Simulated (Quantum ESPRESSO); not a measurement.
**Ta3W: equation of state with r2SCAN**

Crystal: Ta3W.

```xyz
4
Lattice="0.0000 3.2672 3.2672 3.2672 0.0000 3.2672 3.2672 3.2672 0.0000" Properties=species:S:1:pos:R:3 pbc="T T T"
W     0.0000    0.0000    0.0000
Ta    3.2672    3.2672    3.2672
Ta    4.9008    4.9008    4.9008
Ta    1.6336    1.6336    1.6336
```

The cell comes from a database or a generator and needn't be the stable form of this composition.

```
Program             : Quantum ESPRESSO 7.5
Task                : equation of state
Functional          : r2SCAN
Potentials or basis : SG15 PBE 1.2
Cutoff              : 1020 eV
Density cutoff      : 4082 eV
k mesh              : 3 × 3 × 3
Occupations         : fermi-dirac, width 0.05 eV
Spin                : no spin polarisation
```

| Item | Value |
| --- | --- |
| Equilibrium volume | 16.61 Å³/atom |
| Bulk modulus | 256 GPa |
| Pressure derivative of the bulk modulus | 4.1 |

Energy against volume, from the lowest point:
```csv
volume (Å³/atom),energy (meV/atom)
16.391,1.56
16.740,0.00
17.089,9.70
17.438,29.51
17.786,58.44
18.135,95.52
18.484,139.96
```

All runs of the series together: 12 min on 4 threads of Intel(R) Xeon(R) 6975P-C (Granite Rapids) (shared host).

Caveat: the k mesh is coarse (spacing up to 0.56 Å⁻¹), so the values aren't converged; the potentials were made for another functional, which shifts forces and pressure. The run has no spin-orbit coupling, so splittings on Ta, W are missing.
